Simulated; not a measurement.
# GaPO4 (gallium phosphate): the structure under pressure, part 2 of 4

The task, for GaPO4 (gallium phosphate): follow the structure under pressure.

DFT LDA, scalar-relativistic, plane waves, PAW. Earlier steps stand in the parts before.

**3. Relaxing cell and atoms: 5 GPa**

It takes the final geometry of step 2.

File input.yaml:

```yaml
crystal:
  lattice:
    - [4.8267268619, 0.0, 0.0]
    - [-2.4133634309, 4.1800680795, 0.0]
    - [0.0, 0.0, 10.9463169888]
  atoms:
    - { symbol: Ga, position: [0.4521646063, 0.0, 0.3333333333] }
    - { symbol: Ga, position: [0.0, 0.4521646063, 0.6666666667] }
    - { symbol: Ga, position: [0.5478353937, 0.5478353937, 0.0] }
    - { symbol: P, position: [0.4508559422, 0.0, 0.8333333333] }
    - { symbol: P, position: [0.0, 0.4508559422, 0.1666666667] }
    - { symbol: P, position: [0.5491440578, 0.5491440578, 0.5] }
    - { symbol: O, position: [0.4068258758, 0.3259027221, 0.3897256685] }
    - { symbol: O, position: [0.6740972779, 0.0809231537, 0.7230590018] }
    - { symbol: O, position: [0.9190768463, 0.5931741242, 0.0563923352] }
    - { symbol: O, position: [0.3259027221, 0.4068258758, 0.6102743315] }
    - { symbol: O, position: [0.0809231537, 0.6740972779, 0.2769409982] }
    - { symbol: O, position: [0.5931741242, 0.9190768463, 0.9436076648] }
    - { symbol: O, position: [0.4037483481, 0.2802806677, 0.869526457] }
    - { symbol: O, position: [0.7197193323, 0.1234676804, 0.2028597904] }
    - { symbol: O, position: [0.8765323196, 0.5962516519, 0.5361931237] }
    - { symbol: O, position: [0.2802806677, 0.4037483481, 0.130473543] }
    - { symbol: O, position: [0.1234676804, 0.7197193323, 0.7971402096] }
    - { symbol: O, position: [0.5962516519, 0.8765323196, 0.4638068763] }
scf:
  occupations: { method: fixed }
output:
  forces: true
  stress: true
  eigenvalues: true
hamiltonian:
  xc: lda
kpoints:
  mp_grid: { grid: [4, 4, 2] }
basis:
  ecutwfc: 600
relax:
  f_tol: 0.004
  max_steps: 80
  cell: { stress_tol: 0.05, p_target: 5.0 }
```

The run is started by

```console
$ dft run input.yaml --threads 8 --pin off --max-ram 16384MiB --backend cpu --events-out ev --progress --plain --runs-dir out
```

Output:

```text
Warning: RAYON_NUM_THREADS=8 ignored (pool sized by the plan → 8); use --threads N
[... 8 set-up lines as earlier in the session ...]
Crystal: 18 atoms, lattice volume = 220.853 Å³
Basis set: ecut = 600 eV, 7387 PW (Γ)
Bands: 81, of which v1, the nominal top of the filled ones, is band 63 counted from 1 (62 counted from 0)
[... 1 set-up line as earlier in the session ...]
Space group: P3121 (ITA 152), of the structure as read, at distance tolerance 6.0e-5 Å
k-points: 8 of 32 (time reversal used)
[... 13 set-up lines as earlier in the session ...]
SCF iter   1: F=—  HF=-19970.861880 eV  |F-HF|=—  |Δ(HF+E_count)|=         —  Δρ=1.46e-2  dr2=4.02e-1  ethr=1.77e-3  ⟨swp⟩=5.1  Hψ=2664  notcnv=0  defer=120
preconditioner: auto → Resta (q_TF=auto, 2.485 Å⁻¹)  ε∞=3.6  [insulator: Δε(μ)=4.604 eV  Ē_g=17.550 eV  n_scr=50 (ndim 8)  ℏωp=28.0 eV  f_vac=0.130  ε∞_Penn≈3.6]
SCF iter   2: F=—  HF=-19970.745927 eV  |F-HF|=—  |Δ(HF+E_count)|=   1.16e-1  Δρ=3.94e-3  dr2=1.75e-2  ethr=3.19e-4  ⟨swp⟩=2.9  Hψ=1070  notcnv=0  defer=128
SCF iter   3: F=—  HF=-19970.740599 eV  |F-HF|=—  |Δ(HF+E_count)|=   5.33e-3  Δρ=1.84e-3  dr2=5.46e-3  ethr=1.39e-5  ⟨swp⟩=2.9  Hψ=864  notcnv=0  defer=127
SCF iter   4: F=—  HF=-19970.738976 eV  |F-HF|=—  |Δ(HF+E_count)|=   1.62e-3  Δρ=2.74e-4  dr2=1.19e-4  ethr=4.34e-6  ⟨swp⟩=2.0  Hψ=830  notcnv=0  defer=127
SCF iter   5: F=—  HF=-19970.739021 eV  |F-HF|=—  |Δ(HF+E_count)|=   4.48e-5  Δρ=9.12e-5  dr2=1.72e-5  ethr=9.47e-8  ⟨swp⟩=2.0  Hψ=972  notcnv=0  defer=127
SCF iter   6: F=—  HF=-19970.739094 eV  |F-HF|=—  |Δ(HF+E_count)|=   7.30e-5  Δρ=4.25e-5  dr2=3.17e-6  ethr=1.37e-8  ⟨swp⟩=2.0  Hψ=1066  notcnv=0  defer=125
SCF iter   7: F=—  HF=-19970.739095 eV  |F-HF|=—  |Δ(HF+E_count)|=   5.06e-7  Δρ=7.89e-6  dr2=1.32e-7  ethr=2.52e-9  ⟨swp⟩=2.0  Hψ=965  notcnv=0  defer=125
SCF iter   8: F=-19970.739095 eV  HF=-19970.739095 eV  |F-HF|=9.98e-9  |Δ(HF+E_count)|=   7.18e-8  Δρ=2.91e-6  dr2=1.63e-8  ethr=7.94e-11  ⟨swp⟩=17.4  Hψ=4167  notcnv=0
SCF 1 converged in 8 iterations: F = -19970.739095 eV  dr2 = 1.63e-8
relax step   1: F+E_penalty+E_count = -19970.73909462 eV  Δ(F+E_penalty+E_count) = +0.000e0 eV  max|allowed force component| = 2.500e-3 eV/Å  Δτ_max = 0.0000 Å  P = +0.004 GPa  Ω = 220.853 Å³  (8 SCF iters, dr2 threshold 1.00e-7 eV, accepted)
Crystal: 18 atoms, lattice volume = 212.417 Å³
Basis set: ecut = 600 eV, 7123 PW (Γ)
Initial density: handed on by an earlier stage of this run
Initial wavefunctions: those handed on with the density
iter 1 solved again at ethr=5.67e-5 eV; its pass at ethr=3.10e-3 eV (dr2=7.14e-2 eV) is discarded
SCF iter   1: F=—  HF=-19970.705020 eV  |F-HF|=—  |Δ(HF+E_count)|=         —  Δρ=8.56e-3  dr2=7.16e-2  ethr=5.67e-5  ⟨swp⟩=2.9  Hψ=2887  notcnv=0  defer=127
preconditioner: auto → Resta (q_TF=auto, 2.501 Å⁻¹)  ε∞=3.6  [insulator: Δε(μ)=4.937 eV  Ē_g=17.829 eV  n_scr=50 (ndim 8)  ℏωp=28.6 eV  f_vac=0.098  ε∞_Penn≈3.6]
SCF iter   2: F=—  HF=-19970.686642 eV  |F-HF|=—  |Δ(HF+E_count)|=   1.84e-2  Δρ=4.33e-3  dr2=1.46e-2  ethr=5.67e-5  ⟨swp⟩=2.1  Hψ=975  notcnv=0  defer=127
SCF iter   3: F=—  HF=-19970.683258 eV  |F-HF|=—  |Δ(HF+E_count)|=   3.38e-3  Δρ=1.10e-3  dr2=1.88e-3  ethr=1.16e-5  ⟨swp⟩=3.0  Hψ=1003  notcnv=0  defer=127
SCF iter   4: F=—  HF=-19970.682807 eV  |F-HF|=—  |Δ(HF+E_count)|=   4.51e-4  Δρ=2.95e-4  dr2=1.21e-4  ethr=1.50e-6  ⟨swp⟩=2.0  Hψ=1003  notcnv=0  defer=126
SCF iter   5: F=—  HF=-19970.682907 eV  |F-HF|=—  |Δ(HF+E_count)|=   9.96e-5  Δρ=1.27e-4  dr2=2.61e-5  ethr=9.61e-8  ⟨swp⟩=2.0  Hψ=1133  notcnv=0  defer=122
SCF iter   6: F=—  HF=-19970.682896 eV  |F-HF|=—  |Δ(HF+E_count)|=   1.11e-5  Δρ=2.91e-5  dr2=1.96e-6  ethr=2.07e-8  ⟨swp⟩=2.0  Hψ=978  notcnv=0  defer=122
SCF iter   7: F=-19970.682896 eV  HF=-19970.682896 eV  |F-HF|=8.91e-10  |Δ(HF+E_count)|=   7.39e-7  Δρ=6.99e-6  dr2=1.16e-7  ethr=1.43e-9  ⟨swp⟩=16.0  Hψ=4359  notcnv=0
SCF 2 converged in 7 iterations: F = -19970.682896 eV  dr2 = 1.16e-7
relax step   2: F+E_penalty+E_count = -19970.68289632 eV  Δ(F+E_penalty+E_count) = +5.620e-2 eV  max|allowed force component| = 1.423e-1 eV/Å  Δτ_max = 0.0435 Å  P = +3.241 GPa  Ω = 212.417 Å³  energy of the carried Pulay correction = +1.029e-3 eV  (7 SCF iters, dr2 threshold 1.80e-6 eV, accepted)
Crystal: 18 atoms, lattice volume = 200.547 Å³
Basis set: ecut = 600 eV, 6727 PW (Γ)
iter 1 solved again at ethr=1.51e-4 eV; its pass at ethr=3.10e-3 eV (dr2=1.90e-1 eV) is discarded
SCF iter   1: F=—  HF=-19970.500810 eV  |F-HF|=—  |Δ(HF+E_count)|=         —  Δρ=1.57e-2  dr2=1.90e-1  ethr=1.51e-4  ⟨swp⟩=2.4  Hψ=2599  notcnv=0  defer=127
preconditioner: auto → Resta (q_TF=auto, 2.525 Å⁻¹)  ε∞=3.7  [insulator: Δε(μ)=5.069 eV  Ē_g=18.008 eV  n_scr=50 (ndim 8)  ℏωp=29.4 eV  f_vac=0.070  ε∞_Penn≈3.7]
SCF iter   2: F=—  HF=-19970.455400 eV  |F-HF|=—  |Δ(HF+E_count)|=   4.54e-2  Δρ=8.10e-3  dr2=4.59e-2  ethr=1.51e-4  ⟨swp⟩=3.1  Hψ=974  notcnv=0  defer=127
SCF iter   3: F=—  HF=-19970.445109 eV  |F-HF|=—  |Δ(HF+E_count)|=   1.03e-2  Δρ=1.48e-3  dr2=3.43e-3  ethr=3.64e-5  ⟨swp⟩=2.9  Hψ=997  notcnv=0  defer=128
SCF iter   4: F=—  HF=-19970.444113 eV  |F-HF|=—  |Δ(HF+E_count)|=   9.96e-4  Δρ=4.65e-4  dr2=2.59e-4  ethr=2.73e-6  ⟨swp⟩=2.2  Hψ=1066  notcnv=0  defer=128
SCF iter   5: F=—  HF=-19970.444225 eV  |F-HF|=—  |Δ(HF+E_count)|=   1.12e-4  Δρ=1.67e-4  dr2=4.40e-5  ethr=2.06e-7  ⟨swp⟩=2.0  Hψ=1037  notcnv=0  defer=124
SCF iter   6: F=—  HF=-19970.444194 eV  |F-HF|=—  |Δ(HF+E_count)|=   3.08e-5  Δρ=4.82e-5  dr2=5.36e-6  ethr=3.50e-8  ⟨swp⟩=2.0  Hψ=1016  notcnv=0  defer=124
SCF iter   7: F=-19970.444196 eV  HF=-19970.444196 eV  |F-HF|=9.88e-8  |Δ(HF+E_count)|=   1.85e-6  Δρ=1.22e-5  dr2=3.66e-7  ethr=1.43e-9  ⟨swp⟩=17.6  Hψ=4478  notcnv=0
SCF 3 converged in 7 iterations: F = -19970.444196 eV  dr2 = 3.66e-7
relax step   3: F+E_penalty+E_count = -19970.44419616 eV  Δ(F+E_penalty+E_count) = +2.387e-1 eV  max|allowed force component| = 1.894e-1 eV/Å  Δτ_max = 0.0850 Å  P = +6.673 GPa  Ω = 200.547 Å³  energy of the carried Pulay correction = +2.589e-3 eV  (7 SCF iters, dr2 threshold 1.80e-6 eV, accepted)
[... 12 lines left out ...]
relax step   4: F+E_penalty+E_count = -19970.22441383 eV  Δ(F+E_penalty+E_count) = +2.198e-1 eV  max|allowed force component| = 9.258e-1 eV/Å  Δτ_max = 0.0747 Å  P = +0.667 GPa  Ω = 198.692 Å³  energy of the carried Pulay correction = +2.836e-3 eV  (7 SCF iters, dr2 threshold 1.80e-6 eV, rejected (line search))
[... 16 lines left out ...]
relax step   5: F+E_penalty+E_count = -19970.43696579 eV  Δ(F+E_penalty+E_count) = +7.230e-3 eV  max|allowed force component| = 3.349e-2 eV/Å  Δτ_max = 0.0283 Å  P = +5.116 GPa  Ω = 199.573 Å³  energy of the carried Pulay correction = +2.715e-3 eV  (11 SCF iters, accepted)
[... 10 lines left out ...]
relax step   6: F+E_penalty+E_count = -19970.43877343 eV  Δ(F+E_penalty+E_count) = -1.808e-3 eV  max|allowed force component| = 5.482e-3 eV/Å  Δτ_max = 0.0022 Å  P = +5.033 GPa  Ω = 199.622 Å³  energy of the carried Pulay correction = +2.708e-3 eV  (5 SCF iters, dr2 threshold 7.01e-8 eV, accepted)
[... 10 lines left out ...]
relax step   7: F+E_penalty+E_count = -19970.44031564 eV  Δ(F+E_penalty+E_count) = -1.542e-3 eV  max|allowed force component| = 1.772e-3 eV/Å  Δτ_max = 0.0012 Å  P = +5.001 GPa  Ω = 199.670 Å³  energy of the carried Pulay correction = +2.701e-3 eV  (6 SCF iters, dr2 threshold 1.88e-9 eV, accepted)
Initial wavefunctions: pseudopotential atomic-orbital guess (no wavefunctions were taken with the density)
iter 1 solved again at ethr=5.72e-8 eV; its pass at ethr=3.10e-3 eV (dr2=7.20e-5 eV) is discarded
SCF iter   1: F=—  HF=-19970.437809 eV  |F-HF|=—  |Δ(HF+E_count)|=         —  Δρ=8.86e-5  dr2=1.69e-6  ethr=5.72e-8  ⟨swp⟩=4.0  Hψ=4671  notcnv=0  defer=127
preconditioner: auto → Resta (q_TF=auto, 2.527 Å⁻¹)  ε∞=3.7  [insulator: Δε(μ)=4.940 eV  Ē_g=17.873 eV  n_scr=50 (ndim 8)  ℏωp=29.5 eV  f_vac=0.070  ε∞_Penn≈3.7]
SCF iter   2: F=—  HF=-19970.437887 eV  |F-HF|=—  |Δ(HF+E_count)|=   7.78e-5  Δρ=4.89e-5  dr2=7.59e-7  ethr=1.34e-9  ⟨swp⟩=2.2  Hψ=1020  notcnv=0  defer=127
SCF iter   3: F=—  HF=-19970.437887 eV  |F-HF|=—  |Δ(HF+E_count)|=   3.23e-7  Δρ=7.22e-6  dr2=1.98e-8  ethr=6.02e-10  ⟨swp⟩=2.4  Hψ=823  notcnv=0  defer=127
SCF iter   4: F=—  HF=-19970.437887 eV  |F-HF|=—  |Δ(HF+E_count)|=   6.58e-8  Δρ=9.00e-7  dr2=6.46e-10  ethr=1.57e-11  ⟨swp⟩=2.0  Hψ=1059  notcnv=0  defer=127
SCF iter   5: F=-19970.437887 eV  HF=-19970.437887 eV  |F-HF|=3.64e-11  |Δ(HF+E_count)|=   2.93e-9  Δρ=4.08e-7  dr2=1.16e-10  ethr=1.00e-12  ⟨swp⟩=16.9  Hψ=4540  notcnv=0
SCF 8 converged in 5 iterations: F = -19970.437887 eV  dr2 = 1.16e-10
relax step   8: F+E_penalty+E_count = -19970.43788728 eV  Δ(F+E_penalty+E_count) = +2.428e-3 eV  max|allowed force component| = 1.778e-3 eV/Å  Δτ_max = 0.0000 Å  P = +4.998 GPa  Ω = 199.670 Å³  stress off target by 3.81e-3 GPa  SCF on the basis re-selected at this cell (its energy is not comparable with the rows above)  (5 SCF iters)
basis re-selected at this cell: Δ(F+E_penalty+E_count) = +2.428e-3 eV, ΔP = -0.003 GPa vs the last step (what re-selecting the basis moved, of the pressure what is left beyond the Pulay correction that the steps carried, after the strain that the cell walked since its last selection, with what the two solves' SCF thresholds leave and, on support functions, any second-order correction that the steps lacked; it is no measure of the basis error at this ecutwfc). This SCF's stress stands 3.81e-3 GPa from its target on what of the cell is left free (relax.cell.stress_tol is 5.00e-2 GPa) and its largest allowed force component is 1.78e-3 eV/Å (relax.f_tol is 4.00e-3 eV/Å): within both
SCF converged after 5 iterations
Free energy (F): -19970.437887 eV
Harris-Foulkes:  -19970.437887 eV  (|F-HF|=3.64e-11)
Internal energy: -19970.437887 eV  (E = F + TS)
E sigma→0 (E₀):  -19970.437887 eV
Fermi energy:    4.649994 eV
--- Per-component energies (eV) ---
  E_band       = -456.572935
  E_kinetic    = 2709.252024
  E_local      = -11426.592907  (includes V_loc(G=0)·N_el)
  E_nonlocal   = 2007.866517
  E_hartree    = 4749.785169
  E_xc         = -1261.716148
  E_vxc        = -1480.760529  (∫ρ·V_xc dr)
  E_paw        = -9161.685249  (= ΣΔE_a)
  E_vpaw       = -1765.916239  (= ΣTr[D̂ρ^β])
  E_aug_tail   = 0.007535  (compensation charges beyond the density's cutoff)
  E_ewald      = -7594.055380
  E_core_change = 6.700552  (= ΣΔE_core)
  E_smearing   = -0.000000  (= −TS)
  E_closure    = -0.000000  (closes the sum)
  Σ components = -19970.437887   (vs F -19970.437887, Δ=0.00e0)
--- Forces (eV/Å), atoms counted from 1 ---
  atom   1  Ga     0.00068143    -0.00000000     0.00000000
  atom   2  Ga    -0.00034071     0.00059013     0.00000000
  atom   3  Ga    -0.00034071    -0.00059013    -0.00000000
  atom   4  P      0.00177837    -0.00000000     0.00000000
  atom   5  P     -0.00088918     0.00154011     0.00000000
  atom   6  P     -0.00088918    -0.00154011     0.00000000
  atom   7  O     -0.00046445     0.00047997     0.00077025
  atom   8  O     -0.00018344    -0.00064221     0.00077025
  atom   9  O      0.00064789     0.00016224     0.00077025
  atom  10  O      0.00064789    -0.00016224    -0.00077025
  atom  11  O     -0.00046445    -0.00047997    -0.00077025
  atom  12  O     -0.00018344     0.00064221    -0.00077025
  atom  13  O     -0.00013547     0.00098820    -0.00027898
  atom  14  O     -0.00078807    -0.00061142    -0.00027898
  atom  15  O      0.00092354    -0.00037678    -0.00027898
  atom  16  O      0.00092354     0.00037678     0.00027898
  atom  17  O     -0.00013547    -0.00098820     0.00027898
  atom  18  O     -0.00078807     0.00061142     0.00027898
  max |Σ_I F_I| component: 3.14e-16 eV/Å
--- Stress (GPa, compression-positive) ---
        4.999011      -0.000000      -0.000000
       -0.000000       4.999011      -0.000000
       -0.000000      -0.000000       4.996194
  P = ⅓ Tr σ = 4.9981 GPa (49.981 kbar)
--- Band table (eV; the first three rows and the last of 8) ---
  k-point 0: bands = ["-15.8920", "-15.5844", "-15.5844", "-13.3360", "-13.3360", "-13.0580", "-12.9829", "-12.9829", "-12.9411", "-12.8200", "-12.8200", "-12.6797", "-7.9826", "-7.9826", "-7.8587", "-7.8496", "-7.8496", "-7.8183", "-7.8147", "-7.8147", "-7.7743", "-7.7743", "-7.7733", "-7.7183", "-7.7053", "-7.6781", "-7.6781", "-4.4784", "-3.4618", "-3.4618", "-1.6487", "-1.6487", "-1.3238", "-0.7815", "-0.7815", "-0.5567", "-0.4971", "-0.4971", "-0.3232", "1.4342", "1.4342", "1.6432", "1.6709", "1.6709", "2.2683", "2.3452", "2.4043", "2.4043", "2.8549", "2.9227", "2.9227", "3.1777", "3.2467", "3.2467", "3.6818", "3.6899", "3.6899", "3.7660", "3.9644", "3.9644", "4.2785", "4.5842", "4.5842", "9.5902", "11.3656", "11.3656", "13.1599", "13.1599", "13.8007", "13.9916", "13.9916", "14.7474", "14.7474", "15.2539", "15.4404", "15.4404", "15.7176", "15.8075", "16.1820", "16.3370", "16.3370"]
  k-point 1: bands = ["-15.7988", "-15.7988", "-15.4566", "-13.4687", "-13.1322", "-13.1322", "-12.9785", "-12.9610", "-12.9610", "-12.8720", "-12.7288", "-12.7288", "-8.0548", "-7.8574", "-7.8574", "-7.8514", "-7.8273", "-7.8273", "-7.8170", "-7.8170", "-7.8095", "-7.7769", "-7.7565", "-7.7565", "-7.6962", "-7.6962", "-7.6723", "-4.1976", "-4.1976", "-2.7253", "-2.1993", "-1.3909", "-1.3909", "-0.7495", "-0.6063", "-0.6063", "-0.5056", "-0.4184", "-0.4184", "1.0429", "1.3673", "1.6999", "1.6999", "2.0540", "2.0540", "2.3892", "2.6347", "2.6347", "2.7204", "2.7204", "3.1181", "3.1181", "3.2204", "3.3635", "3.5992", "3.5992", "3.6239", "3.7360", "3.7360", "4.3569", "4.3744", "4.3744", "4.5351", "10.1986", "10.1986", "11.9104", "13.2812", "13.3585", "13.7299", "13.7299", "13.9109", "14.8117", "14.8117", "15.1958", "15.1958", "15.7214", "15.7828", "15.7828", "16.3159", "16.3159", "16.4289"]
  k-point 2: bands = ["-15.7500", "-15.5181", "-15.4988", "-13.3425", "-13.2891", "-13.1066", "-13.0621", "-13.0389", "-12.9849", "-12.9582", "-12.8652", "-12.7645", "-8.0610", "-8.0194", "-7.9139", "-7.8689", "-7.8476", "-7.8352", "-7.8166", "-7.8129", "-7.8058", "-7.7995", "-7.7819", "-7.7374", "-7.7333", "-7.7139", "-7.6793", "-4.0112", "-3.5101", "-3.1168", "-2.0364", "-1.6088", "-1.0382", "-0.9218", "-0.6877", "-0.6014", "-0.4889", "-0.2208", "-0.1263", "1.1155", "1.2088", "1.4109", "1.6172", "1.6794", "1.9974", "2.3362", "2.4945", "2.6387", "2.7266", "2.9097", "2.9328", "3.1798", "3.3077", "3.3568", "3.4757", "3.6810", "3.7643", "3.9067", "4.0656", "4.1552", "4.3671", "4.5320", "4.6286", "10.5354", "11.5477", "11.7556", "13.1465", "13.4933", "13.7348", "13.9209", "14.0081", "14.4178", "14.5511", "15.0443", "15.2073", "15.3627", "15.4883", "15.6349", "15.7072", "16.0992", "16.3304"]
  k-point 7: bands = ["-15.5419", "-15.4974", "-15.4011", "-13.3476", "-13.2666", "-13.2412", "-13.1362", "-13.0956", "-13.0177", "-12.9869", "-12.9174", "-12.8940", "-8.1188", "-8.0589", "-8.0317", "-7.8695", "-7.8570", "-7.8410", "-7.8258", "-7.8219", "-7.8112", "-7.8088", "-7.7873", "-7.7691", "-7.7490", "-7.7179", "-7.6804", "-3.4601", "-3.4457", "-2.5681", "-2.4344", "-1.6765", "-1.5952", "-0.7193", "-0.7156", "-0.3916", "-0.3453", "-0.0680", "0.0994", "1.0767", "1.1393", "1.3891", "1.4386", "1.5839", "1.6894", "2.2674", "2.2886", "2.5574", "2.6275", "2.8380", "2.9404", "3.1469", "3.2121", "3.2480", "3.7101", "3.7839", "4.0090", "4.1345", "4.2829", "4.4045", "4.4341", "4.4811", "4.6194", "11.5668", "11.6503", "11.8494", "13.1701", "13.4585", "13.6994", "13.8941", "14.1349", "14.3442", "14.6500", "14.7441", "15.0178", "15.1155", "15.4078", "15.6156", "15.7725", "16.0019", "16.0717"]
--- Relaxed structure (7 steps of the walk, 6 accepted, 1 SCFs on fresh bases) ---
  F+E_penalty+E_count = -19970.43788728 eV   max|allowed force component| = 1.778e-3 eV/Å   (the final SCF, on the basis selected at the relaxed cell)
  cell:  # Å, volume = 199.6704 Å³
    - [4.627110861755328, -2.7673608799641187e-11, -1.7815319886865874e-17]
    - [-2.3135554308536976, 4.007195552420857, 8.907659943340668e-18]
    - [-4.040256354231282e-17, -1.8239915008918682e-33, 10.76869971282716]
  atoms:
    - { symbol: Ga, position: [0.44125044794776414, -1.011806013801907e-18, 0.3333333333333333] }
    - { symbol: Ga, position: [3.357671177734536e-17, 0.44125044794776425, 0.6666666666666666] }
    - { symbol: Ga, position: [0.5587495520522359, 0.5587495520522359, 8.380555512183501e-20] }
    - { symbol: P, position: [0.4336700244468573, -1.0027972515166492e-18, 0.8333333333333333] }
    - { symbol: P, position: [-5.405586719082872e-17, 0.4336700244468573, 0.16666666666666666] }
    - { symbol: P, position: [0.5663299755531428, 0.5663299755531428, 0.5] }
    - { symbol: O, position: [0.4026564846338605, 0.34660602938373214, 0.38609101303491367] }
    - { symbol: O, position: [0.6533939706162677, 0.05605045525012835, 0.719424346368247] }
    - { symbol: O, position: [0.9439495447498716, 0.5973435153661396, 0.05275767970158029] }
    - { symbol: O, position: [0.3466060293837321, 0.40265648463386056, 0.6139089869650863] }
    - { symbol: O, position: [0.05605045525012842, 0.6533939706162679, 0.28057565363175296] }
    - { symbol: O, position: [0.5973435153661394, 0.9439495447498715, 0.9472423202984199] }
    - { symbol: O, position: [0.38488799381730376, 0.2952822288141807, 0.8642098568383656] }
    - { symbol: O, position: [0.7047177711858191, 0.08960576500312312, 0.197543190171699] }
    - { symbol: O, position: [0.910394234996877, 0.6151120061826962, 0.5308765235050322] }
    - { symbol: O, position: [0.2952822288141807, 0.3848879938173039, 0.13579014316163437] }
    - { symbol: O, position: [0.08960576500312313, 0.7047177711858192, 0.8024568098283011] }
    - { symbol: O, position: [0.6151120061826961, 0.9103942349968768, 0.4691234764949677] }
```

Wall time 29 s (8 threads of Arm Neoverse V2, shared host); peak memory 1.2 GiB.

Step by step:

```csv
step,E - E(step 1) (eV/cell),largest force component (eV/Å),pressure (GPa),volume (Å³)
1,0.0000,0.0025,0.00,220.85
2,0.0562,0.1423,3.24,212.42
3,0.2949,0.1894,6.67,200.55
4,0.5147,0.9258,0.67,198.69
5,0.3021,0.0335,5.12,199.57
6,0.3003,0.0055,5.03,199.62
7,0.2988,0.0018,5.00,199.67
8,0.3012,0.0018,5.00,199.67
```

Step 1 is the start. Step 8 repeats the geometry before it on a plane-wave basis chosen anew for that cell, so its energy need not be comparable with the rows above. Step 4 was tried and not accepted.

«Before» is this run's own start.

|  | before | after | change |
| --- | --- | --- | --- |
| a (Å) | 4.827 | 4.627 | -4.1 % |
| b (Å) | 4.827 | 4.627 | -4.1 % |
| c (Å) | 10.946 | 10.769 | -1.6 % |
| volume (Å³/atom) | 12.27 | 11.09 | -9.6 % |
| shortest distance (Å) | 1.532 | 1.529 | -0.2 % |
| space group (0.01 Å) | P3_121 | P3_121 | same |

Forces and stress were held to the start's 6 operations: a distortion of lower symmetry was not tested.

[end of part 2 of 4]
